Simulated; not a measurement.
# CuO (Cccm): local probes and further properties

Aim: for CuO (Cccm) in the cell below, make these runs: field gradients and densities at the nuclei; the cell as listed in the source, atoms relaxed.

Computed with an electronic-structure code (DFT PBE+U (U_eff = 4 eV on Cu 3d), scalar-relativistic, plane waves, PAW, unless a step's input says otherwise).

### Step 1. The starting structure

Symmetry: Cccm, No. 66, orthorhombic system. Conventional cell: a = 3.915 Å, b = 4.412 Å, c = 5.217 Å, α = 90.00°, β = 90.00°, γ = 90.00°. Cu (site symmetry 2/m) is surrounded by 4 O at 1.97 Å. Around O (site symmetry 222) lie 4 Cu at 1.97 Å.

Structure file:

```xyz
8
Lattice="4.3984 0.0000 0.3484 0.0000 3.9147 0.0000 -0.4123 0.0000 5.2004" Properties=species:S:1:pos:R:3 pbc="T T T"
Cu    1.0996    0.9787    0.0871
Cu    0.8935   -0.9787    2.6873
O     2.0962   -0.0001    1.4743
O     1.8900    0.0001    4.0745
Cu    3.2988    2.9361    0.2613
Cu    3.0926    0.9787    2.8615
O     4.2953    1.9573    1.6485
O     4.0891    1.9575    4.2487
```

This cell comes from an earlier session at PBE+U (U_eff = 4 eV on Cu 3d): 11.263 Å³/atom at 0.01 GPa, on a 8×8×6 mesh. The large moments point both ways and cancel.

### Step 2. Field gradients and densities at the nuclei

Input file input.yaml:

```yaml
crystal:
  lattice:
    - [4.3983818449, 0.0, 0.3484235849]
    - [0.0, 3.9147449073, 0.0]
    - [-0.41227729, 0.0, 5.2003784814]
  atoms:
    - { symbol: Cu, position: [0.25, 0.25, 0.0], spin: 0.61 }
    - { symbol: Cu, position: [0.25, -0.25, 0.5], spin: 0.61 }
    - { symbol: O, position: [0.5000080462, -2.54377e-05, 0.250000001] }
    - { symbol: O, position: [0.5000080462, 2.54377e-05, 0.750000001] }
    - { symbol: Cu, position: [0.75, 0.75, 0.0], spin: -0.61 }
    - { symbol: Cu, position: [0.75, 0.25, 0.5], spin: -0.61 }
    - { symbol: O, position: [0.9999919538, 0.4999745623, 0.249999999] }
    - { symbol: O, position: [0.9999919538, 0.5000254377, 0.749999999] }
basis:
  ecutwfc: 420
  ecutrho_ratio: 4
kpoints:
  mp_grid: { grid: [8, 8, 6] }
hamiltonian:
  xc: pbe
  hubbard: { sites: [{ species: Cu, l: d, u_eff: 4.0 }] }
  pseudopotentials: { kind: paw, frozen_core: stored }
scf:
  occupations: { method: gaussian, width: 0.05 }
  lower_state_search: "off"
output:
  forces: true
  stress: true
  eigenvalues: true
  populations: true
  hubbard: { sites: [{ species: Cu, l: d }] }
  efg:
    contact_densities: true
    quadrupole_moments_barn: { O: -0.02558, Cu: -0.22 }
magnetization:
  spin_polarized: true
checkpoint:
  read: start.run
  write: ck
  compress: false
  write_wavefunctions: false
  write_every: 100000
```

start.run is the folder with the converged state of an earlier run on this cell.

Run with:

```console
$ dft run input.yaml --threads 2 --pin off --max-ram 5120MiB --backend cpu --events-out ev --progress --plain --runs-dir out
```

Log:

```text
Warning: RAYON_NUM_THREADS=2 ignored (pool sized by the plan → 2); use --threads N
Cu: projections on atomic orbitals take those of the free atom [Ne] 3s2 3p6 3d10 4s1, of charge +0.00 (hamiltonian.pseudopotentials.projection_atoms); the dataset's partial waves leave at most 2.0e-6 of an orbital's norm unspanned inside its sphere
O: projections on atomic orbitals take those of the free atom [He] 2s2 2p4, of charge +0.00 (hamiltonian.pseudopotentials.projection_atoms); the dataset's partial waves leave at most 1.9e-8 of an orbital's norm unspanned inside its sphere
Engine: dft, x86_64-unknown-linux-gnu
Pseudopotentials: kind: paw
Pseudopotential: Cu, paw, valence charge 19, recommended cutoff 420 eV (normal), Cu.paw
Pseudopotential: O, paw, valence charge 6, recommended cutoff 420 eV (normal), O.paw
Functional definition: PBE
  parameter kappa = 0.804
  parameter beta = 0.06672455060314922
  exchange = pbe_x(kappa = kappa, mu = beta*pi^2/3)
  correlation = pbe_c(beta = beta)
Crystal: 8 atoms, lattice volume = 90.105 Å³
Basis set: ecut = 420 eV, 1767 PW (Γ), exchange–correlation on 60×54×72 points (8 copies of the dense FFT grid, shifted against one another)
Bands: 62, of which v1, the nominal top of the filled ones, is band 50 counted from 1 (49 counted from 0)
Symmetry: 4 space group operations
Space group: P21/c (ITA 14), of the structure as read, at distance tolerance 4.5e-5 Å
Magnetic group: BNS 14.75 (UNI 82), of the structure as read, at distance tolerance 4.5e-5 Å
k-points: 130 of 384
Non-local potential: Cu, projectors of the file, l = 0: 3, l = 1: 2, l = 2: 3, l = 3: 1
Non-local potential: O, projectors of the file, l = 0: 2, l = 1: 2, l = 2: 1
PAW form: soft (Blöchl's): semilocal exchange-correlation on the pseudo side does not see the compensation charge
PAW one-centre angular grid: Cu, 590 points (default); XC on 64 Gauss nodes
PAW one-centre angular grid: O, 110 points (default); XC on 64 Gauss nodes
Initial density: read from a saved state, or passed on in memory by an earlier SCF of this step, an earlier step, the calling program or the single point that the run made first
Stability of the state it starts from, as read at its close in the collinear treatment: not read negative (Ritz values of 1 − χ₀K, real part plus size of imaginary part, from 0.73 to 1.0, by its mixing steps under the symmetry group of the SCF that read it); its run was given moments
Starting moments: Σ|m| = 2.44 μB on 4 of 8 sites; this step starts from the density that it was given
Initial wavefunctions: pseudopotential atomic-orbital guess
Functional: x = pbe(κ = 0.804, μ = 0.2195149727645171), c = pbe(β = 0.06672455060314922)
iter 1 solved again at ethr=1.60e-7 eV; its pass at ethr=3.10e-3 eV (dr2=1.60e-4 eV) is discarded
SCF iter   1: F=—  HF=-28761.956898 eV  |F-HF|=—  |Δ(HF+E_count)|=         —  Δρ=3.86e-7 (↑3.86e-7 ↓3.86e-7)  dr2=3.82e-10  dr2_m=7.11e-12  M=0.000 μB ∫|m|=3.000 μB  β_m=0.30  ethr=1.60e-7  ⟨swp⟩=3.0  Hψ=95532  notcnv=0
eigensolver tolerance schedule: the retry pair's looser diagonalisation over-reported the residual by 418946.66 of it (diagonalisation noise at an unbounded share of the residual, at the tolerance the schedule requests for it); recorded, not acted on — ethr = c·dr2/N_el stays at c = 1.0e-1
preconditioner: auto → Resta (q_TF=auto, 2.776 Å⁻¹)  ε∞=7.2  [insulator: Δε(μ)=0.116 eV  Ē_g=12.925 eV  σ=0.050 eV  W_gap=0.90  n_scr=28 (ndim 8)  ℏωp=32.3 eV  f_vac=0.052  D(μ)=0.05/eV (n_scr^D=0)  ε∞_Penn≈7.2]
spin=Collinear: Resta preconditioning applied to the charge; magnetization (m = ρ↑ − ρ↓) channel mixes plain (no charge-response kernel on spin).
SCF iter   2: F=—  HF=-28761.956896 eV  |F-HF|=—  |Δ(HF+E_count)|=   2.07e-6  Δρ=2.39e-7 (↑2.37e-7 ↓2.39e-7)  dr2=1.08e-10  dr2_m=1.67e-12  M=0.000 μB ∫|m|=3.000 μB  β_m=0.25  ethr=1.00e-12  ⟨swp⟩=6.4  Hψ=62598  notcnv=0
SCF iter   3: F=-28761.956896 eV  HF=-28761.956896 eV  |F-HF|=2.91e-11  |Δ(HF+E_count)|=  3.27e-11  Δρ=1.12e-7 (↑1.11e-7 ↓1.12e-7)  dr2=2.58e-11  dr2_m=1.63e-13  M=0.000 μB ∫|m|=3.000 μB  ethr=1.00e-12  ⟨swp⟩=1.0  Hψ=33280  notcnv=0
SCF 1 converged in 3 iterations: F = -28761.956896 eV  dr2 = 2.58e-11
SCF converged after 3 iterations
Magnetization: 0.0000 μB (50.0000 up, 50.0000 down)
Absolute magnetization: 2.9824 μB (∫|ρ↑−ρ↓|, with the PAW one-centre terms)
Spin contamination: 1.6496 ħ² per cell (⟨S²⟩ above its minimum at these occupations)
Per-site moments (μB) at R_I (Å): [(0.551378353923126, 0.8120546662062506), (0.5513783539231255, 0.8120546662062507), (8.847698834095728e-6, 0.8120382570338212), (8.847698833899847e-6, 0.812038257033821), (-0.5513896245849517, 0.8120382570338212), (-0.5513896245849504, 0.812038257033821), (8.847698833887543e-6, 0.8120382570338214), (8.847698833754752e-6, 0.8120382570338213)]
Free energy (F): -28761.956896 eV
Harris-Foulkes:  -28761.956896 eV  (|F-HF|=2.91e-11)
Internal energy: -28761.956837 eV  (E = F + TS)
E sigma→0 (E₀):  -28761.956867 eV
Entropy (-TS):   -0.000059 eV (-0.007 meV/atom)
Fermi energy:    10.359703 eV
--- Per-component energies (eV) ---
  E_band       = -1948.011509
  E_kinetic    = 1881.423281
  E_local      = -20385.718498  (includes V_loc(G=0)·N_el)
  E_nonlocal   = 1751.324960
  E_hartree    = 8817.631120
  E_xc         = -645.803428
  E_vxc        = -828.751400  (∫ρ·V_xc dr)
  E_hubbard    = 2.711350  (on-site DFT+U / exact-exchange correction)
  E_vhub       = -69.661811  (the Hubbard potential's part of the band-sum identity)
  E_paw        = -7274.839487  (= ΣΔE_a)
  E_vpaw       = -1931.900906  (= ΣTr[D̂ρ^β])
  E_aug_tail   = 0.011462  (compensation charges beyond the density's cutoff)
  E_ewald      = -12908.697600
  E_smearing   = -0.000059  (= −TS)
  E_closure    = 0.000000  (closes the sum)
  Σ components = -28761.956896   (vs F -28761.956896, Δ=0.00e0)
--- Forces (eV/Å), atoms counted from 1 ---
  atom   1  Cu    -0.00000000     0.00000000    -0.00000000
  atom   2  Cu    -0.00000000     0.00000000     0.00000000
  atom   3  O     -0.00045959     0.00007267    -0.00003642
  atom   4  O     -0.00045959    -0.00007267    -0.00003642
  atom   5  Cu    -0.00000000     0.00000000     0.00000000
  atom   6  Cu    -0.00000000     0.00000000     0.00000000
  atom   7  O      0.00045959     0.00007267     0.00003642
  atom   8  O      0.00045959    -0.00007267     0.00003642
  max |Σ_I F_I| component: 0.00e0 eV/Å
--- Stress (GPa, compression-positive) ---
        0.046789       0.000000       0.002974
        0.000000      -0.014708       0.000000
        0.002974       0.000000       0.003979
  P = ⅓ Tr σ = 0.0120 GPa (0.120 kbar)
--- PAW observables at the nuclei: V_zz in 10²¹ V/m², potentials from the cell's mean, atoms counted from 1 ---
  atom   1  Cu V_zz =    -3.907381   η = 0.3460   by run symmetry: allowed   C_q = +20.7856 MHz
            electrostatic potential = -3755.547446 V   contact ρ = 147552.648109 e/Å³   contact ρ_s (e/Å³): all electrons -1.453589, valence +0.368715
  atom   2  Cu V_zz =    -3.907381   η = 0.3460   by run symmetry: allowed   C_q = +20.7856 MHz
            electrostatic potential = -3755.547446 V   contact ρ = 147552.648109 e/Å³   contact ρ_s (e/Å³): all electrons -1.453589, valence +0.368715
  atom   3  O  V_zz =    -1.906266   η = 0.6952   by run symmetry: allowed   C_q = +1.1791 MHz
            electrostatic potential = -623.939528 V   contact ρ = 2158.507750 e/Å³   contact ρ_s (e/Å³): all electrons -0.000137, valence -0.000119
  atom   4  O  V_zz =    -1.906266   η = 0.6952   by run symmetry: allowed   C_q = +1.1791 MHz
            electrostatic potential = -623.939528 V   contact ρ = 2158.507750 e/Å³   contact ρ_s (e/Å³): all electrons -0.000137, valence -0.000119
  atom   5  Cu V_zz =    -3.906720   η = 0.3459   by run symmetry: allowed   C_q = +20.7821 MHz
            electrostatic potential = -3755.547430 V   contact ρ = 147552.650200 e/Å³   contact ρ_s (e/Å³): all electrons +1.453433, valence -0.368915
  atom   6  Cu V_zz =    -3.906720   η = 0.3459   by run symmetry: allowed   C_q = +20.7821 MHz
            electrostatic potential = -3755.547430 V   contact ρ = 147552.650200 e/Å³   contact ρ_s (e/Å³): all electrons +1.453433, valence -0.368915
  atom   7  O  V_zz =    -1.906266   η = 0.6952   by run symmetry: allowed   C_q = +1.1791 MHz
            electrostatic potential = -623.939528 V   contact ρ = 2158.507750 e/Å³   contact ρ_s (e/Å³): all electrons -0.000137, valence -0.000119
  atom   8  O  V_zz =    -1.906266   η = 0.6952   by run symmetry: allowed   C_q = +1.1791 MHz
            electrostatic potential = -623.939528 V   contact ρ = 2158.507750 e/Å³   contact ρ_s (e/Å³): all electrons -0.000137, valence -0.000119
--- Band table (eV; the first three rows and the last of 260) ---
  k-point 0 ↑: bands = ["-102.5789", "-102.5789", "-101.8373", "-101.8373", "-60.2288", "-60.2275", "-60.2141", "-60.2108", "-59.3684", "-59.3675", "-59.2876", "-59.2861", "-59.2718", "-59.2684", "-59.0978", "-59.0970", "-8.9424", "-7.7884", "-7.6461", "-7.4608", "2.1939", "3.2390", "3.5820", "3.6219", "4.1380", "5.1262", "5.1583", "5.3393", "5.4205", "5.5037", "5.5938", "5.8546", "5.9937", "6.0933", "6.1345", "6.1549", "6.2019", "6.2429", "6.3095", "6.4210", "6.7039", "6.7387", "7.1521", "7.4245", "7.4420", "8.0141", "8.2213", "8.2862", "8.2997", "10.3061", "11.3382", "11.6800", "11.9613", "12.8825", "16.6613", "17.7143", "17.7332", "19.2025", "20.6905", "21.4216", "22.0233", "22.8929"]
  k-point 1 ↑: bands = ["-102.5789", "-102.5788", "-101.8373", "-101.8372", "-60.2288", "-60.2276", "-60.2139", "-60.2111", "-59.3683", "-59.3675", "-59.2875", "-59.2862", "-59.2716", "-59.2686", "-59.0977", "-59.0970", "-8.8694", "-7.7689", "-7.7515", "-7.4851", "2.4335", "3.3433", "3.6486", "3.6761", "4.0848", "5.0964", "5.1888", "5.3561", "5.3838", "5.4714", "5.5195", "5.5340", "5.6137", "6.0316", "6.0578", "6.2011", "6.2214", "6.2521", "6.2554", "6.4404", "6.8052", "7.0619", "7.1132", "7.6018", "7.7316", "7.9043", "7.9877", "8.2586", "8.3484", "10.1267", "11.2472", "11.7545", "12.0977", "13.1082", "15.8635", "17.0497", "18.7169", "19.3515", "20.6692", "22.0955", "22.3369", "23.3008"]
  k-point 2 ↑: bands = ["-102.5788", "-102.5788", "-101.8372", "-101.8372", "-60.2285", "-60.2279", "-60.2133", "-60.2117", "-59.3682", "-59.3677", "-59.2872", "-59.2865", "-59.2710", "-59.2692", "-59.0976", "-59.0972", "-8.6621", "-8.0219", "-7.7137", "-7.5499", "3.0835", "3.6469", "3.7243", "3.9483", "3.9659", "4.7272", "4.7532", "4.9402", "5.3356", "5.5029", "5.5156", "5.5292", "5.5538", "5.8716", "5.9078", "6.0764", "6.2061", "6.2220", "6.2461", "6.2465", "7.0306", "7.2716", "7.2952", "7.5283", "7.8647", "8.0163", "8.1293", "8.1759", "8.6395", "9.6399", "11.0620", "11.3261", "12.9555", "13.7348", "14.8510", "15.8323", "19.7319", "20.2914", "20.5226", "22.3472", "23.1316", "23.6276"]
  k-point 129 ↓: bands = ["-102.5797", "-102.5797", "-101.8379", "-101.8379", "-60.2284", "-60.2284", "-60.2125", "-60.2125", "-59.3680", "-59.3680", "-59.2869", "-59.2869", "-59.2699", "-59.2699", "-59.0973", "-59.0973", "-8.1610", "-8.1610", "-7.7519", "-7.7519", "3.2287", "3.2287", "3.4080", "3.4080", "4.4875", "4.4875", "4.9169", "4.9169", "5.5161", "5.5161", "5.7511", "5.7511", "6.0070", "6.0070", "6.0976", "6.0976", "6.1944", "6.1944", "6.3430", "6.3430", "6.4200", "6.4200", "7.1525", "7.1525", "7.4276", "7.4276", "7.9331", "7.9331", "9.5093", "9.5093", "11.3305", "11.3305", "14.9506", "14.9506", "16.3896", "16.3896", "18.5810", "18.5810", "19.0205", "19.0205", "22.8061", "22.8061"]
Occupation matrices written to <dir>
--- Löwdin populations: 8 sites ---
  site symbol       q [e]    m [muB]
     0     Cu     17.9728     0.4932
     1     Cu     17.9728     0.4932
     2      O      6.9162     0.0000
     3      O      6.9162     0.0000
     4     Cu     17.9728    -0.4932
     5     Cu     17.9728    -0.4932
     6      O      6.9162     0.0000
     7      O      6.9162     0.0000
  spilling = 0.004439 (of n_electrons = 100.000000)
--- Occupation matrices: 4 shells (run DFT+U table (all-electron-ortho-atomic); ε = 7.88e-5) ---
  Cu0 d_3D: site group Ci (-1)
  Cu0 d_3D up     Tr n = 4.9472  λ = 0.977 0.982 0.994 0.997 0.998  [xy 0.85 Ag(1.00) | yz 0.64 Ag(1.00) | x2-y2 0.70 Ag(1.00) | z2 0.62 Ag(1.00) | xz 0.63 Ag(1.00)]
  Cu0 d_3D dn     Tr n = 4.4384  λ = 0.477 0.973 0.994 0.997 0.997  [xz 0.54 Ag(1.00) | xy 0.85 Ag(1.00) | x2-y2 0.76 Ag(1.00) | yz 0.55 Ag(1.00) | z2 0.64 Ag(1.00)]
  Cu1 d_3D: site group Ci (-1)
  Cu1 d_3D up     Tr n = 4.9472  λ = 0.977 0.982 0.994 0.997 0.998  [xy 0.85 Ag(1.00) | yz 0.64 Ag(1.00) | x2-y2 0.70 Ag(1.00) | z2 0.62 Ag(1.00) | xz 0.63 Ag(1.00)]
  Cu1 d_3D dn     Tr n = 4.4384  λ = 0.477 0.973 0.994 0.997 0.997  [xz 0.54 Ag(1.00) | xy 0.85 Ag(1.00) | x2-y2 0.76 Ag(1.00) | yz 0.55 Ag(1.00) | z2 0.64 Ag(1.00)]
  Cu4 d_3D: site group Ci (-1)
  Cu4 d_3D up     Tr n = 4.4383  λ = 0.477 0.973 0.994 0.997 0.997  [xz 0.54 Ag(1.00) | xy 0.85 Ag(1.00) | x2-y2 0.76 Ag(1.00) | yz 0.55 Ag(1.00) | z2 0.63 Ag(1.00)]
  Cu4 d_3D dn     Tr n = 4.9472  λ = 0.977 0.982 0.994 0.997 0.998  [xy 0.85 Ag(1.00) | yz 0.64 Ag(1.00) | x2-y2 0.70 Ag(1.00) | z2 0.62 Ag(1.00) | xz 0.63 Ag(1.00)]
  Cu5 d_3D: site group Ci (-1)
  Cu5 d_3D up     Tr n = 4.4383  λ = 0.477 0.973 0.994 0.997 0.997  [xz 0.54 Ag(1.00) | xy 0.85 Ag(1.00) | x2-y2 0.76 Ag(1.00) | yz 0.55 Ag(1.00) | z2 0.63 Ag(1.00)]
  Cu5 d_3D dn     Tr n = 4.9472  λ = 0.977 0.982 0.994 0.997 0.998  [xy 0.85 Ag(1.00) | yz 0.64 Ag(1.00) | x2-y2 0.70 Ag(1.00) | z2 0.62 Ag(1.00) | xz 0.63 Ag(1.00)]
  Tr n, λ and their labels are of the run-group-symmetrised matrices; stabiliser: 4 of 8 elements of G0×{1,Θ} (closed), max defect 1.3e-15 at τ = 1.7e-5
```

Run time: 60 s. Hardware: 2 threads of Intel Xeon at 2.70GHz, shared host; peak memory 1.4 GiB.

Read off: volume 11.263 Å³/atom, pressure 0.01 GPa, mesh gap 0.12 eV, moments in the atoms' spheres Cu 0.55, -0.55 μB.

| site | Vzz (10²¹ V/m²) | η | isotope | CQ (MHz) |
| --- | --- | --- | --- | --- |
| Cu1 | -3.907 | 0.35 | 63Cu | 20.79 |
| Cu2 | -3.907 | 0.35 | 63Cu | 20.79 |
| O3 | -1.906 | 0.70 | 17O | 1.18 |
| O4 | -1.906 | 0.70 | 17O | 1.18 |
| Cu5 | -3.907 | 0.35 | 63Cu | 20.78 |
| Cu6 | -3.907 | 0.35 | 63Cu | 20.78 |
| O7 | -1.906 | 0.70 | 17O | 1.18 |
| O8 | -1.906 | 0.70 | 17O | 1.18 |

[end of part 1 of 2]
